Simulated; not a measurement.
A first try at a band structure of Mg2ZnSb2, space group P3m1, using the program, Python API.

Input file `mg2znsb2.xyz`:
```text
5
Lattice="4.43724395 0.0 0.0 -2.21862198 3.84276599 0.0 0.0 0.0 7.26547851" Properties=species:S:1:pos:R:3 pbc="T T T"
Mg   -0.00000002    2.56184400    2.73689137
Mg    2.21862200    1.28092198    0.07041956
Zn    0.00000000    0.00000000    4.52634443
Sb    0.00000000    0.00000000    1.64888807
Sb   -0.00000002    2.56184400    5.54840632
```

The script, `mg2znsb2_bands.py`:
```python
"""Band structure of Mg2ZnSb2."""

from pathlib import Path

import dft
from ase.io.cube import read_cube_data
from ase.units import Bohr
import numpy as np
import pandas as pd


def main() -> None:
    cell = dft.Crystal.from_extxyz("mg2znsb2.xyz")

    # vertices of the path, as fractions of the reciprocal vectors
    path = [
        ("G", (0.0, 0.0, 0.0)),
        ("M", (0.5, 0.0, 0.0)),
        ("K", (0.33333, 0.33333, 0.0)),
        ("G", (0.0, 0.0, 0.0)),
        ("A", (0.0, 0.0, 0.5)),
        ("L", (0.5, 0.0, 0.5)),
        ("H", (0.33333, 0.33333, 0.5)),
    ]
    job = (
        cell.calculation()
        .functional("PBEsol")
        .basis(510)
        .kpoints(5, 5, 3)
        .occupations("fixed")
        .band_structure([point for _, point in path], intervals=6)
        .scf(extra_bands=10)
        .bader_charges()
        .density()
        .output_files(volumetric_format="cube")
    )
    res = job.run(threads=1)
    report = res.report

    print("%-22s %14.5f eV" % ("F = E - TS", report["free_energy_ev"]))
    print("%-22s %14.5f eV" % ("E", report["internal_energy_ev"]))
    print("%-22s %14.5f eV" % ("Harris-Foulkes", report["harris_foulkes_ev"]))
    print("%-22s %14.5f eV" % ("Fermi level", report["fermi_energy_ev"]))

    basins = res.bader_charges()
    frame = pd.DataFrame([(a.symbol, a.partial_charge_e, a.basin.volume_ang3) for a in basins.atoms], columns=["atom", "charge (e)", "volume (A^3)"])
    print(frame.round(3).to_string())
    print("sum of charges", round(frame["charge (e)"].sum(), 4), " sum of volumes", round(frame["volume (A^3)"].sum(), 3))

    # cube files hold the density in electrons per cubic bohr
    folder = Path(res.write_results("cubes"))
    print("\n".join((folder / "rho.cube").read_text().splitlines()[: 6 + 5]))
    values, cube_atoms = read_cube_data(str(folder / "rho.cube"))
    print("electrons from the file:", round(values.mean() * cube_atoms.get_volume() / Bohr ** 3, 3))

    bands = res.band_structure()
    fermi = bands.fermi_energy_ev
    print(f"zero of the bands: {fermi:.3f} eV, the Fermi level found on the SCF mesh")
    for spin, channel in enumerate(bands.channels):
        print("channel", spin, "- computed levels within 6 eV of the Fermi level")
        for i, (label, _) in enumerate(path):
            levels = channel.eigenvalues_ev[i * 6] - fermi
            print(f"  {label:3s}", " ".join(f"{e:7.3f}" for e in levels if abs(e) < 6))


if __name__ == "__main__":
    main()
```

`python mg2znsb2_bands.py` gives:
```text
RunWarning: iter 1: σ=0 fill of 31 bands saw a band overlap (occupied 7.9908 eV > unoccupied 7.7474 eV) — on an unconverged iterate often a transient of an unconverged empty band; one that stands at [...]
RunWarning: the bands overlap at the fill by count (31 filled at each k-point of a channel): the highest filled level, 7.965024 eV at k-index 0, stands 0.2505 eV over the lowest empty one, 7.714547 [...]
F = E - TS               -19922.30445 eV
E                        -19922.30445 eV
Harris-Foulkes           -19922.30445 eV
Fermi level                   7.96502 eV
  atom  charge (e)  volume (A^3)
0   Mg       1.514         7.529
1   Mg       1.522         8.275
2   Zn       0.181        19.871
3   Sb      -1.936        46.946
4   Sb      -1.282        41.265
sum of charges 0.0  sum of volumes 123.886
dft rho
values in e/bohr^3 (x slowest, z fastest)
    5    0.000000    0.000000    0.000000
   36    0.232922    0.000000    0.000000
   36   -0.116461    0.201716    0.000000
   54    0.000000    0.000000    0.254255
   12   12.000000   -0.000000    4.841184    5.171975
   12   12.000000    4.192588    2.420592    0.133074
   30   30.000000   -0.000000   -0.000000    8.553551
   51   51.000000   -0.000000   -0.000000    3.115947
   51   51.000000   -0.000000    4.841184   10.484968
electrons from the file: 62.0
zero of the bands: 7.965 eV, the Fermi level found on the SCF mesh
channel 0 - computed levels within 6 eV of the Fermi level
  G    -5.507  -0.945  -0.945  -0.055   0.000   0.000   0.549   1.458   3.170   3.170   3.499   4.056   4.056   4.621   5.657   5.657
  M    -5.178  -4.253  -3.563  -2.404  -2.315  -0.806   0.276   1.852   2.300   2.907   4.454   5.323   5.634
  K    -4.715  -4.484  -3.717  -2.915  -2.612  -2.603   0.145   3.530   4.592   4.818   5.178   5.232   5.653   5.923
  G    -5.507  -0.945  -0.945  -0.055   0.000   0.000   0.549   1.458   3.170   3.170   3.499   4.056   4.056   4.621   5.657   5.657
  A    -3.710  -3.055  -0.701  -0.701  -0.278  -0.278   1.124   1.998   2.823   2.823   3.760   3.760   3.911   4.661
  L    -5.494  -4.906  -1.985  -1.771  -1.669  -1.600   0.013   1.236   1.402   2.329   4.738   5.349   5.615
  H    -5.286  -4.383  -3.988  -3.582  -1.256  -1.170   0.956   1.938   2.275   2.805   5.147   5.308   5.547
```
(Warnings from the package without file and line, shortened.)

The script ran to its end, but the result can't be trusted. Why?

The fault: fixed occupations, though the bands overlap at this level of theory. Mended:

`mg2znsb2_bands.py`:
```python
"""Band structure of Mg2ZnSb2."""

from pathlib import Path

import dft
from ase.io.cube import read_cube_data
from ase.units import Bohr
import numpy as np
import pandas as pd


def main() -> None:
    cell = dft.Crystal.from_extxyz("mg2znsb2.xyz")

    # vertices of the path, as fractions of the reciprocal vectors
    path = [
        ("G", (0.0, 0.0, 0.0)),
        ("M", (0.5, 0.0, 0.0)),
        ("K", (0.33333, 0.33333, 0.0)),
        ("G", (0.0, 0.0, 0.0)),
        ("A", (0.0, 0.0, 0.5)),
        ("L", (0.5, 0.0, 0.5)),
        ("H", (0.33333, 0.33333, 0.5)),
    ]
    job = (
        cell.calculation()
        .functional("PBEsol")
        .basis(510)
        .kpoints(5, 5, 3)
        .occupations("fermi_dirac", width=0.1)
        .band_structure([point for _, point in path], intervals=6)
        .scf(extra_bands=10)
        .bader_charges()
        .density()
        .output_files(volumetric_format="cube")
    )
    res = job.run(threads=1)
    report = res.report

    print("%-22s %14.5f eV" % ("F = E - TS", report["free_energy_ev"]))
    print("%-22s %14.5f eV" % ("E", report["internal_energy_ev"]))
    print("%-22s %14.5f eV" % ("Harris-Foulkes", report["harris_foulkes_ev"]))
    print("%-22s %14.5f eV" % ("Fermi level", report["fermi_energy_ev"]))

    basins = res.bader_charges()
    frame = pd.DataFrame([(a.symbol, a.partial_charge_e, a.basin.volume_ang3) for a in basins.atoms], columns=["atom", "charge (e)", "volume (A^3)"])
    print(frame.round(3).to_string())
    print("sum of charges", round(frame["charge (e)"].sum(), 4), " sum of volumes", round(frame["volume (A^3)"].sum(), 3))

    # cube files hold the density in electrons per cubic bohr
    folder = Path(res.write_results("cubes"))
    print("\n".join((folder / "rho.cube").read_text().splitlines()[: 6 + 5]))
    values, cube_atoms = read_cube_data(str(folder / "rho.cube"))
    print("electrons from the file:", round(values.mean() * cube_atoms.get_volume() / Bohr ** 3, 3))

    bands = res.band_structure()
    fermi = bands.fermi_energy_ev
    print(f"zero of the bands: {fermi:.3f} eV, the Fermi level found on the SCF mesh")
    for spin, channel in enumerate(bands.channels):
        print("channel", spin, "- computed levels within 6 eV of the Fermi level")
        for i, (label, _) in enumerate(path):
            levels = channel.eigenvalues_ev[i * 6] - fermi
            print(f"  {label:3s}", " ".join(f"{e:7.3f}" for e in levels if abs(e) < 6))


if __name__ == "__main__":
    main()
```

With that change:

```console
$ python mg2znsb2_bands.py
F = E - TS               -19922.34684 eV
E                        -19922.31439 eV
Harris-Foulkes           -19922.34684 eV
Fermi level                   7.83768 eV
  atom  charge (e)  volume (A^3)
0   Mg       1.506         7.599
1   Mg       1.489         8.541
2   Zn       0.153        20.062
3   Sb      -1.913        46.774
4   Sb      -1.235        40.910
sum of charges 0.0  sum of volumes 123.886
dft rho
values in e/bohr^3 (x slowest, z fastest)
    5    0.000000    0.000000    0.000000
   36    0.232922    0.000000    0.000000
   36   -0.116461    0.201716    0.000000
   54    0.000000    0.000000    0.254255
   12   12.000000   -0.000000    4.841184    5.171975
   12   12.000000    4.192588    2.420592    0.133074
   30   30.000000   -0.000000   -0.000000    8.553551
   51   51.000000   -0.000000   -0.000000    3.115947
   51   51.000000   -0.000000    4.841184   10.484968
electrons from the file: 62.0
zero of the bands: 7.838 eV, the Fermi level found on the SCF mesh
channel 0 - computed levels within 6 eV of the Fermi level
  G    -5.381  -0.835  -0.835   0.052   0.100   0.100   0.661   1.583   3.297   3.297   3.623   4.179   4.179   4.756   5.787   5.787
  M    -5.062  -4.134  -3.443  -2.284  -2.203  -0.702   0.406   1.976   2.420   3.039   4.578   5.446   5.759
  K    -4.605  -4.360  -3.598  -2.789  -2.502  -2.491   0.284   3.644   4.709   4.937   5.306   5.352   5.775
  G    -5.381  -0.835  -0.835   0.052   0.100   0.100   0.661   1.583   3.297   3.297   3.623   4.179   4.179   4.756   5.787   5.787
  A    -3.596  -2.934  -0.587  -0.587  -0.183  -0.183   1.236   2.123   2.955   2.955   3.882   3.882   4.045   4.779
  L    -5.377  -4.784  -1.872  -1.658  -1.563  -1.486   0.146   1.365   1.524   2.453   4.859   5.481   5.743
  H    -5.171  -4.263  -3.859  -3.470  -1.141  -1.067   1.085   2.063   2.409   2.934   5.258   5.430   5.673
```

Reading the output:
- Absolute energies stand on the zero of these potentials, so only differences at equal settings mean something. A total without «per atom» is that of the cell as typed.
- The mesh is modest for a metal, so energies can be off by several to tens of meV an atom and pressures by half a GPa or more; differences at equal mesh fare better.
- The zero of the levels is a convention of the potentials, so an absolute Fermi energy is no work function.
- Bader volumes count only the part of each basin above a small density, so their sum can fall short of the cell.
- The fields are valence quantities on the plane-wave grid; their values near the nuclei depend on the potentials.
- This cell is a computed structure, which may not be the phase found in nature.
- Gaps and levels are Kohn-Sham values on a finite set of k-points, without spin-orbit coupling.
- Wall time of the script: 51 s on 1 thread of Arm Neoverse V2 (shared host), peak memory 0.57 GiB.
